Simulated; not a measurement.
**ErH: what a guessed cell relaxes into**

The task: take a trial cell of ErH to zero force and stress.

Program: an electronic-structure code. Level of theory: DFT PBE, scalar-relativistic, plane waves, PAW; 4f electrons in the core of a trivalent norm-conserving potential. These are calculated values, not measurements.

## Step 1: The starting structure

Symmetry: Fm-3m, No. 225, cubic system. The conventional cell has a = 4.902 Å, b = 4.902 Å, c = 4.902 Å, α = 90.00°, β = 90.00°, γ = 90.00°. Er (site symmetry m-3m) has 6 H at 2.45 Å in its first shell of neighbours. H (site symmetry m-3m) is surrounded by 6 Er at 2.45 Å.

As a file:

```cif
data_structure
_symmetry_space_group_name_H-M 'Fm-3m'
_symmetry_Int_Tables_number 225
_cell_length_a 4.9021
_cell_length_b 4.9021
_cell_length_c 4.9021
_cell_angle_alpha 90.000
_cell_angle_beta 90.000
_cell_angle_gamma 90.000
_cell_volume 117.80
loop_
_atom_site_label
_atom_site_type_symbol
_atom_site_symmetry_multiplicity
_atom_site_Wyckoff_symbol
_atom_site_fract_x
_atom_site_fract_y
_atom_site_fract_z
_atom_site_occupancy
Er1 Er 4 b 0.50000 0.00000 0.00000 1
H1 H 4 a 0.00000 0.00000 0.00000 1
```

Recipe of the guess: species swapped into a database cell of SmSe (Fm-3m, No. 225), with Er on the Sm sites and H on the Se sites. Its size is a rough estimate.

## Step 2: The guess as it stands, on a coarse mesh

Input file input.yaml:

```yaml
crystal:
  lattice:
    - [0.0, 2.45103253, 2.45103253]
    - [2.45103253, 0.0, 2.45103253]
    - [2.45103253, 2.45103253, 0.0]
  atoms:
    - { symbol: Er, position: [0.5, 0.5, 0.5] }
    - { symbol: H, position: [0.0, 0.0, 0.0] }
basis:
  ecutwfc: 770
kpoints:
  mp_grid: { grid: [6, 6, 6] }
hamiltonian:
  xc: pbe
  pseudopotentials:
    kind: paw
    paw: { Er: "pseudopotentials/pbe/nc/lanthanide_3plus/Er.nc.paw" }
scf:
  occupations: { method: gaussian, width: 0.1 }
  lower_state_search: "off"
output:
  forces: true
  stress: true
  eigenvalues: true
```

On the command line:

```bash
$ dft run input.yaml --threads 1 --pin off --max-ram 2560MiB --backend cpu --events-out ev --progress --plain --runs-dir out
```

Standard output, cut to the lines that bear on the results:

```text
[...]
SCF converged after 6 iterations
Free energy (F): -1244.971402 eV
[...]
E sigma→0 (E₀):  -1244.969759 eV
Entropy (-TS):   -0.003285 eV (-1.642 meV/atom)
Fermi energy:    11.628687 eV
[...]
--- Forces (eV/Å), atoms counted from 1 ---
  atom   1  Er     0.00000000     0.00000000     0.00000000
  atom   2  H     -0.00000000    -0.00000000    -0.00000000
[...]
--- Stress (GPa, compression-positive) ---
       -1.964699       0.000000       0.000000
        0.000000      -1.964699       0.000000
       -0.000000      -0.000000      -1.964699
  P = ⅓ Tr σ = -1.9647 GPa (-19.647 kbar)
--- Band table (eV; the first three rows and the last of 16) ---
  k-point 0: bands = ["-39.3428", "-12.8835", "-12.8835", "-12.8835", "3.2104", "13.2860", "13.2860", "13.2860", "15.6782", "15.6782"]
[...]
```

Run time: 1.9 s. Hardware: 1 thread of Intel Xeon at 2.50GHz (Skylake/Cascade Lake), shared host; peak memory 0.28 GiB.

The probe gives pressure -2.0 GPa, largest force 0.00 eV/Å, gap on this mesh none (metal). The coarse relaxation is skipped.

## Step 3: Relaxation on the finer mesh

Edit input.yaml of step 2 so:

```diff
@@ -11,3 +11,3 @@
 kpoints:
-  mp_grid: { grid: [6, 6, 6] }
+  mp_grid: { grid: [20, 20, 20] }
 hamiltonian:
@@ -19,3 +19,2 @@
   occupations: { method: gaussian, width: 0.1 }
-  lower_state_search: "off"
 output:
@@ -24 +23,10 @@
   eigenvalues: true
+  write_density: true
+  write_potential: true
+  elf: true
+  volumetric_format: npy
+relax:
+  adjacent_minimum: "off"
+  f_tol: 0.01
+  max_steps: 80
+  cell: { stress_tol: 0.05 }
```

On the command line:

```bash
$ dft run input.yaml --threads 1 --pin off --max-ram 2560MiB --backend cpu --events-out ev --progress --plain --runs-dir out
```

Standard output:

```text
Warning: RAYON_NUM_THREADS=1 ignored (pool sized by the plan → 1); use --threads N
Er: read from a norm-conserving record beside PAW files; such a site has no one-centre terms, and under a hybrid no exact exchange with its core (scaled_semilocal), whatever hamiltonian.pseudopotentials.frozen_core_exchange says
Engine: dft, x86_64-unknown-linux-gnu
Pseudopotentials: kind: paw
Pseudopotential: Er, nc, valence charge 11, recommended cutoff 761.918815 eV (normal), <dir>
Pseudopotential: H, paw, valence charge 1, recommended cutoff 420 eV (normal), H.paw
Functional definition: PBE
  parameter kappa = 0.804
  parameter beta = 0.06672455060314922
  exchange = pbe_x(kappa = kappa, mu = beta*pi^2/3)
  correlation = pbe_c(beta = beta)
Crystal: 2 atoms, lattice volume = 29.449 Å³
Basis set: ecut = 770 eV, 1459 PW (Γ), exchange–correlation on 64×64×64 points (8 copies of the dense FFT grid, shifted against one another)
Bands: 10, of which v1, the nominal top of the filled ones, is band 6 counted from 1 (5 counted from 0)
Symmetry: 48 space group operations
Space group: Fm-3m (ITA 225), of the structure as read, at distance tolerance 3.1e-5 Å
k-points: 256 of 8000
Non-local potential: Er, projectors of the file, l = 0: 2, l = 1: 2, l = 2: 2, l = 3: 1
Non-local potential: H, projectors of the file, l = 0: 2, l = 1: 1
PAW form: soft (Blöchl's): semilocal exchange-correlation on the pseudo side does not see the compensation charge
PAW one-centre angular grid: H, 110 points (default); XC on 64 Gauss nodes
Initial density: superposition of atomic densities (chi_scale 0.1, normalization cell, long waves kept (reshape's long-wave potential 0.00 eV rms))
Initial wavefunctions: pseudopotential atomic-orbital guess
Functional: x = pbe(κ = 0.804, μ = 0.2195149727645171), c = pbe(β = 0.06672455060314922)
SCF iter   1: F=—  HF=-1245.067452 eV  |F-HF|=—  |Δ(HF+E_count)|=         —  Δρ=3.60e-2  dr2=4.07e-1  ethr=3.10e-3  ⟨swp⟩=5.0  Hψ=14360  notcnv=0
preconditioner: auto → none  [metal: Δε(μ)=0.023 eV  Ē_g=7.191 eV  σ=0.100 eV  W_gap=0.13  n_scr=8 (ndim 8)  ℏωp=13.7 eV  f_vac=0.000  D(μ)=1.42/eV (n_scr^D=14)  sad-step TF]
SCF iter   2: F=—  HF=-1244.966627 eV  |F-HF|=—  |Δ(HF+E_count)|=   1.01e-1  Δρ=1.91e-2  dr2=1.26e-1  ethr=3.10e-3  ⟨swp⟩=1.5  Hψ=4734  notcnv=0  defer=1
SCF iter   3: F=—  HF=-1244.924324 eV  |F-HF|=—  |Δ(HF+E_count)|=   4.23e-2  Δρ=2.26e-3  dr2=5.09e-4  ethr=1.05e-3  ⟨swp⟩=3.2  Hψ=4851  notcnv=0  defer=25
SCF iter   4: F=—  HF=-1244.925006 eV  |F-HF|=—  |Δ(HF+E_count)|=   6.82e-4  Δρ=3.77e-4  dr2=2.88e-5  ethr=4.24e-6  ⟨swp⟩=2.3  Hψ=5606  notcnv=0  defer=22
SCF iter   5: F=—  HF=-1244.924996 eV  |F-HF|=—  |Δ(HF+E_count)|=   1.01e-5  Δρ=1.06e-4  dr2=3.31e-6  ethr=2.40e-7  ⟨swp⟩=2.0  Hψ=4096  notcnv=0  defer=22
SCF iter   6: F=-1244.924994 eV  HF=-1244.924994 eV  |F-HF|=5.14e-9  |Δ(HF+E_count)|=   1.82e-6  Δρ=5.72e-6  dr2=7.33e-9  ethr=8.33e-10  ⟨swp⟩=9.0  Hψ=20258  notcnv=0
SCF 1 converged in 6 iterations: F = -1244.924994 eV  dr2 = 7.33e-9
relax step   1: F+E_penalty+E_count = -1244.92499417 eV  Δ(F+E_penalty+E_count) = +0.000e0 eV  max|allowed force component| = 1.540e-29 eV/Å  Δτ_max = 0.0000 Å  P = -1.904 GPa  Ω = 29.449 Å³  (6 SCF iters, dr2 threshold 1.00e-7 eV, accepted)
Crystal: 2 atoms, lattice volume = 27.374 Å³
Basis set: ecut = 770 eV, 1363 PW (Γ), exchange–correlation on 64×64×64 points (8 copies of the dense FFT grid, shifted against one another)
Initial density: handed on by an earlier stage of this run
Initial wavefunctions: those handed on with the density
iter 1 solved again at ethr=2.56e-5 eV; its pass at ethr=3.10e-3 eV (dr2=3.08e-3 eV) is discarded
SCF iter   1: F=—  HF=-1244.918587 eV  |F-HF|=—  |Δ(HF+E_count)|=         —  Δρ=4.04e-3  dr2=3.28e-3  ethr=2.56e-5  ⟨swp⟩=2.0  Hψ=18963  notcnv=0
preconditioner: auto → none  [metal: Δε(μ)=0.019 eV  Ē_g=7.227 eV  σ=0.100 eV  W_gap=0.10  n_scr=8 (ndim 8)  ℏωp=14.2 eV  f_vac=0.000  D(μ)=1.06/eV (n_scr^D=14)]
SCF iter   2: F=—  HF=-1244.917663 eV  |F-HF|=—  |Δ(HF+E_count)|=   9.23e-4  Δρ=1.24e-3  dr2=2.11e-4  ethr=2.56e-5  ⟨swp⟩=2.0  Hψ=2875  notcnv=0
SCF iter   3: F=—  HF=-1244.917689 eV  |F-HF|=—  |Δ(HF+E_count)|=   2.53e-5  Δρ=3.22e-4  dr2=1.39e-5  ethr=1.76e-6  ⟨swp⟩=2.0  Hψ=2939  notcnv=0
SCF iter   4: F=—  HF=-1244.917696 eV  |F-HF|=—  |Δ(HF+E_count)|=   7.24e-6  Δρ=1.50e-5  dr2=7.36e-8  ethr=1.67e-9  ⟨swp⟩=8.8  Hψ=20233  notcnv=0
SCF iter   5: F=-1244.917696 eV  HF=-1244.917696 eV  |F-HF|=1.45e-10  |Δ(HF+E_count)|=   3.34e-8  Δρ=3.11e-6  dr2=1.31e-9  ethr=6.13e-10  ⟨swp⟩=6.7  Hψ=14745  notcnv=0
SCF 2 converged in 5 iterations: F = -1244.917696 eV  dr2 = 1.31e-9
relax step   2: F+E_penalty+E_count = -1244.91769604 eV  Δ(F+E_penalty+E_count) = +7.298e-3 eV  max|allowed force component| = 9.479e-30 eV/Å  Δτ_max = 0.0000 Å  P = +3.349 GPa  Ω = 27.374 Å³  energy of the carried Pulay correction = +1.034e-4 eV  (5 SCF iters, dr2 threshold 2.00e-7 eV, rejected (line search))
Crystal: 2 atoms, lattice volume = 28.662 Å³
Basis set: ecut = 770 eV, 1411 PW (Γ), exchange–correlation on 64×64×64 points (8 copies of the dense FFT grid, shifted against one another)
iter 1 solved again at ethr=1.13e-5 eV; its pass at ethr=3.10e-3 eV (dr2=1.35e-3 eV) is discarded
SCF iter   1: F=—  HF=-1244.930541 eV  |F-HF|=—  |Δ(HF+E_count)|=         —  Δρ=2.65e-3  dr2=1.56e-3  ethr=1.13e-5  ⟨swp⟩=2.0  Hψ=19423  notcnv=0
preconditioner: auto → none  [metal: Δε(μ)=0.003 eV  Ē_g=6.952 eV  σ=0.100 eV  W_gap=0.02  n_scr=8 (ndim 8)  ℏωp=13.9 eV  f_vac=0.000  D(μ)=1.21/eV (n_scr^D=14)]
SCF iter   2: F=—  HF=-1244.930087 eV  |F-HF|=—  |Δ(HF+E_count)|=   4.54e-4  Δρ=7.63e-4  dr2=8.54e-5  ethr=1.13e-5  ⟨swp⟩=2.0  Hψ=2941  notcnv=0
SCF iter   3: F=—  HF=-1244.930100 eV  |F-HF|=—  |Δ(HF+E_count)|=   1.30e-5  Δρ=2.17e-4  dr2=6.69e-6  ethr=7.12e-7  ⟨swp⟩=2.0  Hψ=2928  notcnv=0
SCF iter   4: F=—  HF=-1244.930105 eV  |F-HF|=—  |Δ(HF+E_count)|=   4.70e-6  Δρ=7.20e-6  dr2=6.65e-9  ethr=5.57e-8  ⟨swp⟩=2.2  Hψ=3361  notcnv=0
SCF iter   5: F=—  HF=-1244.930105 eV  |F-HF|=—  |Δ(HF+E_count)|=   1.32e-7  Δρ=1.05e-6  dr2=1.67e-10  ethr=5.54e-11  ⟨swp⟩=2.3  Hψ=4221  notcnv=0
SCF iter   6: F=-1244.930105 eV  HF=-1244.930105 eV  |F-HF|=1.82e-12  |Δ(HF+E_count)|=  2.39e-11  Δρ=2.24e-7  dr2=3.22e-12  ethr=1.00e-12  ⟨swp⟩=6.7  Hψ=11209  notcnv=0
the search or the solves at the SCF's close seem to have found levels that the self-consistency loop had missed (the run counts 1). By its estimate they hold under 1e-12 electrons; where the run keeps them, the occupations were computed again with them
SCF 3 converged in 6 iterations: F = -1244.930105 eV  dr2 = 3.22e-12
relax step   3: F+E_penalty+E_count = -1244.93010498 eV  Δ(F+E_penalty+E_count) = -5.111e-3 eV  max|allowed force component| = 3.160e-29 eV/Å  Δτ_max = 0.0000 Å  P = -0.121 GPa  Ω = 28.662 Å³  energy of the carried Pulay correction = +3.835e-5 eV  (6 SCF iters, accepted)
Crystal: 2 atoms, lattice volume = 28.613 Å³
iter 1 solved again at ethr=1.40e-8 eV; its pass at ethr=3.10e-3 eV (dr2=1.68e-6 eV) is discarded
SCF iter   1: F=—  HF=-1244.930127 eV  |F-HF|=—  |Δ(HF+E_count)|=         —  Δρ=9.43e-5  dr2=1.91e-6  ethr=1.40e-8  ⟨swp⟩=2.6  Hψ=18533  notcnv=0
preconditioner: auto → none  [metal: Δε(μ)=0.007 eV  Ē_g=6.981 eV  σ=0.100 eV  W_gap=0.04  n_scr=8 (ndim 8)  ℏωp=13.9 eV  f_vac=0.000  D(μ)=1.20/eV (n_scr^D=14)]
SCF iter   2: F=—  HF=-1244.930126 eV  |F-HF|=—  |Δ(HF+E_count)|=   5.25e-7  Δρ=2.76e-5  dr2=1.11e-7  ethr=1.40e-8  ⟨swp⟩=2.2  Hψ=3096  notcnv=0
SCF iter   3: F=-1244.930126 eV  HF=-1244.930126 eV  |F-HF|=4.02e-9  |Δ(HF+E_count)|=   1.59e-8  Δρ=8.08e-6  dr2=9.02e-9  ethr=3.07e-10  ⟨swp⟩=8.8  Hψ=13924  notcnv=0
SCF 4 converged in 3 iterations: F = -1244.930126 eV  dr2 = 9.02e-9
relax step   4: F+E_penalty+E_count = -1244.93012636 eV  Δ(F+E_penalty+E_count) = -2.138e-5 eV  max|allowed force component| = 8.497e-30 eV/Å  Δτ_max = 0.0000 Å  P = -0.003 GPa  Ω = 28.613 Å³  energy of the carried Pulay correction = +4.076e-5 eV  (3 SCF iters, dr2 threshold 3.68e-8 eV, accepted)
Initial wavefunctions: pseudopotential atomic-orbital guess (no wavefunctions were taken with the density)
iter 1 solved again at ethr=8.55e-8 eV; its pass at ethr=3.10e-3 eV (dr2=1.03e-5 eV) is discarded
SCF iter   1: F=—  HF=-1244.930095 eV  |F-HF|=—  |Δ(HF+E_count)|=         —  Δρ=1.72e-5  dr2=1.25e-8  ethr=8.55e-8  ⟨swp⟩=3.0  Hψ=22631  notcnv=0
preconditioner: auto → none  [metal: Δε(μ)=0.006 eV  Ē_g=6.981 eV  σ=0.100 eV  W_gap=0.04  n_scr=8 (ndim 8)  ℏωp=13.9 eV  f_vac=0.000  D(μ)=1.20/eV (n_scr^D=14)]
SCF iter   2: F=—  HF=-1244.930096 eV  |F-HF|=—  |Δ(HF+E_count)|=   7.07e-7  Δρ=8.71e-6  dr2=3.26e-9  ethr=1.04e-10  ⟨swp⟩=2.9  Hψ=4156  notcnv=0
SCF iter   3: F=-1244.930096 eV  HF=-1244.930096 eV  |F-HF|=1.59e-12  |Δ(HF+E_count)|=   1.07e-8  Δρ=1.74e-7  dr2=5.58e-12  ethr=1.00e-12  ⟨swp⟩=6.4  Hψ=16352  notcnv=0
SCF 5 converged in 3 iterations: F = -1244.930096 eV  dr2 = 5.58e-12
relax step   5: F+E_penalty+E_count = -1244.93009613 eV  Δ(F+E_penalty+E_count) = +3.023e-5 eV  max|allowed force component| = 3.768e-30 eV/Å  Δτ_max = 0.0000 Å  P = -0.007 GPa  Ω = 28.613 Å³  stress off target by 6.79e-3 GPa  SCF on the basis re-selected at this cell (its energy is not comparable with the rows above)  (3 SCF iters)
basis re-selected at this cell: Δ(F+E_penalty+E_count) = +3.023e-5 eV, ΔP = -0.004 GPa vs the last step (what re-selecting the basis moved, of the pressure what is left beyond the Pulay correction that the steps carried, after the strain that the cell walked since its last selection, with what the two solves' SCF thresholds leave and, on support functions, any second-order correction that the steps lacked; it is no measure of the basis error at this ecutwfc). This SCF's stress stands 6.79e-3 GPa from its target on what of the cell is left free (relax.cell.stress_tol is 5.00e-2 GPa) and its largest allowed force component is 3.77e-30 eV/Å (relax.f_tol is 1.00e-2 eV/Å): within both
SCF converged after 3 iterations
Free energy (F): -1244.930096 eV
Harris-Foulkes:  -1244.930096 eV  (|F-HF|=1.59e-12)
Internal energy: -1244.924074 eV  (E = F + TS)
E sigma→0 (E₀):  -1244.927085 eV
Entropy (-TS):   -0.006022 eV (-3.011 meV/atom)
Fermi energy:    11.928275 eV
--- Per-component energies (eV) ---
  E_band       = -120.301839
  E_kinetic    = 319.655298
  E_local      = -527.533084  (includes V_loc(G=0)·N_el)
  E_nonlocal   = -4.712233
  E_hartree    = 156.864128
  E_xc         = -323.717577
  E_vxc        = -220.866203  (∫ρ·V_xc dr)
  E_paw        = -0.463175  (= ΣΔE_a)
  E_vpaw       = -0.573925  (= ΣTr[D̂ρ^β])
  E_aug_tail   = 0.000006  (compensation charges beyond the density's cutoff)
  E_ewald      = -865.017438
  E_smearing   = -0.006022  (= −TS)
  E_closure    = 0.000000  (closes the sum)
  Σ components = -1244.930096   (vs F -1244.930096, Δ=0.00e0)
--- Forces (eV/Å), atoms counted from 1 ---
  atom   1  Er     0.00000000     0.00000000     0.00000000
  atom   2  H     -0.00000000     0.00000000     0.00000000
  max |Σ_I F_I| component: 7.19e-30 eV/Å
--- Stress (GPa, compression-positive) ---
       -0.006794       0.000000      -0.000000
        0.000000      -0.006794       0.000000
       -0.000000       0.000000      -0.006794
  P = ⅓ Tr σ = -0.0068 GPa (-0.068 kbar)
--- Band table (eV; the first three rows and the last of 256) ---
  k-point 0: bands = ["-38.8877", "-12.4099", "-12.4099", "-12.4099", "3.4766", "13.6851", "13.6851", "13.6851", "16.1620", "16.1620"]
  k-point 1: bands = ["-38.8863", "-12.4311", "-12.4123", "-12.4123", "3.5442", "13.5871", "13.7216", "13.7216", "16.0947", "16.0947"]
  k-point 2: bands = ["-38.8820", "-12.4919", "-12.4193", "-12.4193", "3.7429", "13.3041", "13.8164", "13.8164", "15.9330", "15.9330"]
  k-point 255: bands = ["-38.8081", "-12.9088", "-12.9088", "-12.7053", "6.3150", "11.8076", "11.8076", "13.9477", "18.8329", "19.9442"]
--- Relaxed structure (4 steps of the walk, 3 accepted, 1 SCFs on fresh bases) ---
  F+E_penalty+E_count = -1244.93009613 eV   max|allowed force component| = 3.768e-30 eV/Å   (the final SCF, on the basis selected at the relaxed cell)
  cell:  # Å, volume = 28.6133 Å³
    - [-1.0986895824502935e-34, 2.4276118301794307, 2.4276118301794307]
    - [2.4276118301794307, 1.958533613001424e-34, 2.4276118301794307]
    - [2.4276118301794307, 2.4276118301794307, -1.3247967285528534e-33]
  atoms:
    - { symbol: Er, position: [0.5, 0.5, 0.5] }
    - { symbol: H, position: [3.8710046627570796e-47, -4.168774252199932e-47, -4.466543841642784e-47] }
```

Wall time 2 min (1 thread of Intel Xeon at 2.50GHz (Skylake/Cascade Lake), shared host); peak memory 0.51 GiB.

Step by step:

| step | energy from step 1 (eV/cell) | largest force component (eV/Å) | pressure (GPa) | volume (Å³) |
| --- | --- | --- | --- | --- |
| 1 | 0.0000 | 0.0000 | -1.90 | 29.45 |
| 2 | 0.0073 | 0.0000 | 3.35 | 27.37 |
| 3 | -0.0051 | 0.0000 | -0.12 | 28.66 |
| 4 | -0.0051 | 0.0000 | 0.00 | 28.61 |
| 5 | -0.0051 | 0.0000 | -0.01 | 28.61 |

Step 1 is the start. Step 5 repeats the geometry before it on a plane-wave basis chosen anew for that cell, so its energy need not be comparable with the rows above. Step 2 was tried and not accepted.

Lengths and angles in the start's conventional setting:

|  | before | after | change |
| --- | --- | --- | --- |
| a (Å) | 4.902 | 4.855 | -1.0 % |
| b (Å) | 4.902 | 4.855 | -1.0 % |
| c (Å) | 4.902 | 4.855 | -1.0 % |
| volume (Å³/atom) | 14.72 | 14.31 | -2.8 % |
| shortest distance (Å) | 2.451 | 2.428 | -1.0 % |
| space group (0.01 Å) | Fm-3m | Fm-3m | same |

The run keeps the 48 symmetry operations of the start, so it could not have lowered the symmetry.

Axes a, b and c in the maps are those of this run's conventional cell (a, b, c = 4.855, 4.855, 4.855 Å).

Density in a lattice plane of the grid's cell (edges 4.86 and 4.86 Å, at 0.000 of the third edge), which holds Er and H.

Ten even steps from '0' (0.12 e/Å³) to '9' (3.12 e/Å³):
```
321000013797679731000012
110000002589998520000001
000000000235653200000000
000000000011111000000000
000000000000000000000000
111000000000000000000011
653200000000000000000235
998520000001110000002589
679731000012321000013797
359841000013531000014895
679731000012321000013797
998520000001110000002589
653200000000000000000235
111000000000000000000011
000000000000000000000000
000000000011111000000000
000000000235653200000000
110000002589998520000001
321000013797679731000012
531000014895359841000013
```
Columns run along the first of these edges and rows up along the second, over one cell in 24 and 20 even steps from the bottom left corner. Atoms in the plane (fractional): Er at (0.00, 0.50), Er at (0.50, 1.00), H at (0.00, 0.00), H at (0.50, 0.50).

ELF in the same plane.

Ten even steps from ' ' (0.02) to '@' (1.00):
```
@@@@@@%%==..  --**%%##==::==##%%**--  ..==%%@@@@
@@@@%%**--..  ::++##%%######%%##++::  ..--**%%@@
****++==::......::++##%%%%%%##++::......::==++**
....................----==----..................
        ..........              ..........      
==----......................................----
%%%%##++::......::==++******++==::......::++##%%
####%%##++::  ..--**%%@@@@@@%%**--..  ::++##%%##
::==##%%**--  ..==%%@@@@@@@@@@%%==..  --**%%##==
  ..**%%##--  ..++%%@@@@@@@@@@%%++..  --##%%**..
::==##%%**--  ..==%%@@@@@@@@@@%%==..  --**%%##==
####%%##++::  ..--**%%@@@@@@%%**--..  ::++##%%##
%%%%##++::......::==++******++==::......::++##%%
==----......................................----
        ..........              ..........      
....................----==----..................
****++==::......::++##%%%%%%##++::......::==++**
@@@@%%**--..  ::++##%%######%%##++::  ..--**%%@@
@@@@@@%%==..  --**%%##==::==##%%**--  ..==%%@@@@
@@@@@@%%++..  --##%%**..  ..**%%##--  ..++%%@@@@
```
Columns run along the first of these edges and rows up along the second, over one cell in 24 and 20 even steps from the bottom left corner. Atoms in the plane (fractional): Er at (0.00, 0.50), Er at (0.50, 1.00), H at (0.00, 0.00), H at (0.50, 0.50).

Both are smooth fields of the valence electrons: close to the nuclei they are not physical.

Outside the cores ELF peaks at 1.00 at H; 0.66 between the atoms, 1.9 Å from H.

## Step 4: A further run, with the input changed

Input file input.yaml:

```yaml
crystal:
  lattice:
    - [0.0, 2.4276118302, 2.4276118302]
    - [2.4276118302, 0.0, 2.4276118302]
    - [2.4276118302, 2.4276118302, 0.0]
  atoms:
    - { symbol: Er, position: [0.5, 0.5, 0.5] }
    - { symbol: H, position: [0.0, 0.0, 0.0] }
basis:
  ecutwfc: 770
kpoints:
  mp_grid: { grid: [20, 19, 21] }
hamiltonian:
  xc: pbe
  pseudopotentials:
    kind: paw
    paw: { Er: "pseudopotentials/pbe/nc/lanthanide_3plus/Er.nc.paw" }
scf:
  occupations: { method: gaussian, width: 0.1 }
  max_iter: 75
output:
  forces: true
  eigenvalues: true
  stress: true
```

On the command line:

```bash
$ dft run input.yaml --threads 1 --pin off --max-ram 2560MiB --backend cpu --events-out ev --progress --plain --runs-dir out
```

Standard output:

```text
Warning: crystal.symmetry: narrowed to the stabiliser of the k-point mesh — unitary ops 48 → 2; excluded 46 operations that carry a point of the 20×19×21 mesh (shift [0, 0, 0]) off the mesh (the run samples exactly the mesh kpoints.mp_grid names, as under crystal.symmetry.detect: false, and its converged state has the mesh's symmetry, not the crystal's; ε∞, the Born charges and the force constants of a linear response (`dielectric:` by the response, `phonons.method: dfpt`) are averaged over those of the crystal's operations that the state keeps within a tolerance, where `mesh_tensors`, `unaveraged_element` or `gamma_mean_max_change_ev_ang2` stands beside them; a row that `dielectric.field_direction` solves alone is averaged likewise, with nothing beside; a Γ-centred mesh of equal divisions is mapped onto itself by every operation and keeps the whole group, as does a half-shifted one under kpoints.further_shifts: images)
Warning: RAYON_NUM_THREADS=1 ignored (pool sized by the plan → 1); use --threads N
Er: read from a norm-conserving record beside PAW files; such a site has no one-centre terms, and under a hybrid no exact exchange with its core (scaled_semilocal), whatever hamiltonian.pseudopotentials.frozen_core_exchange says
[... 9 set-up lines as earlier in the session ...]
Crystal: 2 atoms, lattice volume = 28.613 Å³
Basis set: ecut = 770 eV, 1411 PW (Γ), exchange–correlation on 64×64×64 points (8 copies of the dense FFT grid, shifted against one another)
Bands: 10, of which v1, the nominal top of the filled ones, is band 6 counted from 1 (5 counted from 0)
Symmetry: 2 space group operations
k-points: 3991 of 7980
[... 7 set-up lines as earlier in the session ...]
SCF iter   1: F=—  HF=-1245.073850 eV  |F-HF|=—  |Δ(HF+E_count)|=         —  Δρ=3.71e-2  dr2=4.09e-1  ethr=3.10e-3  ⟨swp⟩=5.0  Hψ=224049  notcnv=0
preconditioner: auto → none  [metal: Δε(μ)=0.000 eV  Ē_g=7.327 eV  σ=0.100 eV  W_gap=0.00  n_scr=8 (ndim 8)  ℏωp=13.9 eV  f_vac=0.000  D(μ)=1.30/eV (n_scr^D=14)  sad-step TF]
SCF iter   2: F=—  HF=-1244.972350 eV  |F-HF|=—  |Δ(HF+E_count)|=   1.01e-1  Δρ=1.98e-2  dr2=1.28e-1  ethr=3.10e-3  ⟨swp⟩=1.5  Hψ=74080  notcnv=0  defer=13
```

It took 2 min on 1 thread of Intel Xeon at 2.50GHz (Skylake/Cascade Lake), shared host.

(Continued in part 2 of 2.)
